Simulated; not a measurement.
# CrO2 (P4_2/mnm): comparison of functionals at one structure

Aim: a comparison of functionals at one structure, for CrO2 (P4_2/mnm), run from a script.

Computed with an electronic-structure code through its Python package. The levels of theory stand in the script.

## (1) The system

Symmetry: P4_2/mnm, No. 136, tetragonal system. The conventional cell has a = 4.421 Å, b = 4.421 Å, c = 2.917 Å, α = 90.00°, β = 90.00°, γ = 90.00°. Around Cr (site symmetry mmm) lie 6 O at 1.88 to 1.92 Å. Around O (site symmetry m2m) lie 3 Cr at 1.88 to 1.92 Å.

The script holds or builds the structure itself.

## (2) The script

The input, xc_cro2.py:

```python
"""One structure of CrO2 under several functionals."""

import warnings

import dft as az

KSPACING = 0.29

warnings.simplefilter("ignore", az.DeckWarning)

cell = (
    az.Lattice.of((4.421, 0.0, 0.0), (0.0, 4.421, 0.0), (0.0, 0.0, 2.917))
    .atom("Cr", (0.0, 0.0, 0.0))
    .atom("Cr", (0.5, 0.5, 0.5))
    .atom("O", (0.301, 0.301, 0.0))
    .atom("O", (0.199, 0.801, 0.5))
    .atom("O", (0.699, 0.699, 0.0))
    .atom("O", (0.801, 0.199, 0.5))
    .moments(Cr=3)
)

model = (
    cell.calculation()
    .kpoints(spacing=KSPACING)
    .occupations(az.OccupationsMethod.GAUSSIAN)
    .spin(az.SpinTreatment.COLLINEAR)
    .stress()
)

rows = []
for value in ["r2scan", "revpbe", "blyp", "rpbe", "lda"]:
    summary = model.functional(value).run(threads=1).report
    rows.append((value, summary["free_energy_ev"] / len(summary["lattice"]["sites"]), summary["n_iterations"], sum(summary["stress_gpa"][i][i] for i in range(3)) / 3, summary["magnetization_mub"], summary["n_kpoints"]))

print("  functional   F/atom (eV)    iterations       P (GPa)  moment (muB)      k-points")
for row in rows:
    print(f"{str(row[0]):>12s}  {row[1]:12.5f}  {row[2]:12d}  {row[3]:12.3f}  {row[4]:12.3f}  {row[5]:12d}")
```

## (3) What the engine is handed

The package turns the script's settings into the engine's input (first run):

```yaml
crystal:
  lattice:
    - [4.421, 0.0, 0.0]
    - [0.0, 4.421, 0.0]
    - [0.0, 0.0, 2.917]
  atoms:
    - { symbol: Cr, position: [0.0, 0.0, 0.0] }
    - { symbol: Cr, position: [0.5, 0.5, 0.5] }
    - { symbol: O, position: [0.301, 0.301, 0.0] }
    - { symbol: O, position: [0.199, 0.801, 0.5] }
    - { symbol: O, position: [0.699, 0.699, 0.0] }
    - { symbol: O, position: [0.801, 0.199, 0.5] }
kpoints:
  mp_grid:
    kspacing: 0.29
hamiltonian:
  xc: r2scan
magnetization:
  spin_polarized: true
  per_species:
    Cr: 3.0
scf:
  occupations:
    method: gaussian
output:
  stress: true
```

## (4) The run

The run is started by

```bash
python xc_cro2.py
```

The program printed:

```text
  functional   F/atom (eV)    iterations       P (GPa)  moment (muB)      k-points
      r2scan   -1507.07738            17        -2.659         4.000            30
      revpbe   -1506.36350            12         6.834         4.000            30
        blyp   -1508.13994            11         9.479         4.000            30
        rpbe   -1507.11615            12         8.462         4.000            30
         lda   -1478.10111            11       -14.043         4.000            30
```

Wall time 57 s (1 thread of Arm Neoverse V2, shared host); peak memory 0.61 GiB.

## (5) What changed from run to run

The engine's inputs for some of the other runs:

Run 2, against run 1:

```diff
@@ -17 +17 @@
-  xc: r2scan
+  xc: revpbe
```

Run 3, against run 1:

```diff
@@ -17 +17 @@
-  xc: r2scan
+  xc: blyp
```

Run 4, against run 1:

```diff
@@ -17 +17 @@
-  xc: r2scan
+  xc: rpbe
```

## (6) What each run gave

One row for each of the 5 runs:

```csv
run,functional,energy (eV/atom),pressure (GPa),moment (μB/cell),SCF cycles,CPU time (s)
1,r2scan,-1507.0774,-2.66,4.00,17,28
2,revpbe,-1506.3635,6.83,4.00,12,7.4
3,blyp,-1508.1399,9.48,4.00,11,7.1
4,rpbe,-1507.1162,8.46,4.00,12,7.5
5,lda,-1478.1011,-14.04,4.00,11,6.7
```

Energies are free energies F = E - TS of the smeared occupations. Totals under unlike functionals or potentials can't be compared directly.

## (7) What came out

```
             quantity                          value
        runs compared                              5
pressure at this cell  -14.0 (lda) to 9.5 GPa (blyp)
```

**Reading.** From lowest to highest: LDA (-14.0 GPa), r2SCAN (-2.7 GPa), revPBE (6.8 GPa), RPBE (8.5 GPa) and BLYP (9.5 GPa). At a fixed cell a lower pressure usually means a smaller equilibrium volume, so LDA prefers the smallest cell and BLYP the largest. The overall sign of a collinear moment is arbitrary, and semilocal functionals can give small moments to compounds that are paramagnetic. Pressure is positive in compression. Total energies of different functionals can't be compared; pressures, moments and gaps at this one structure can.
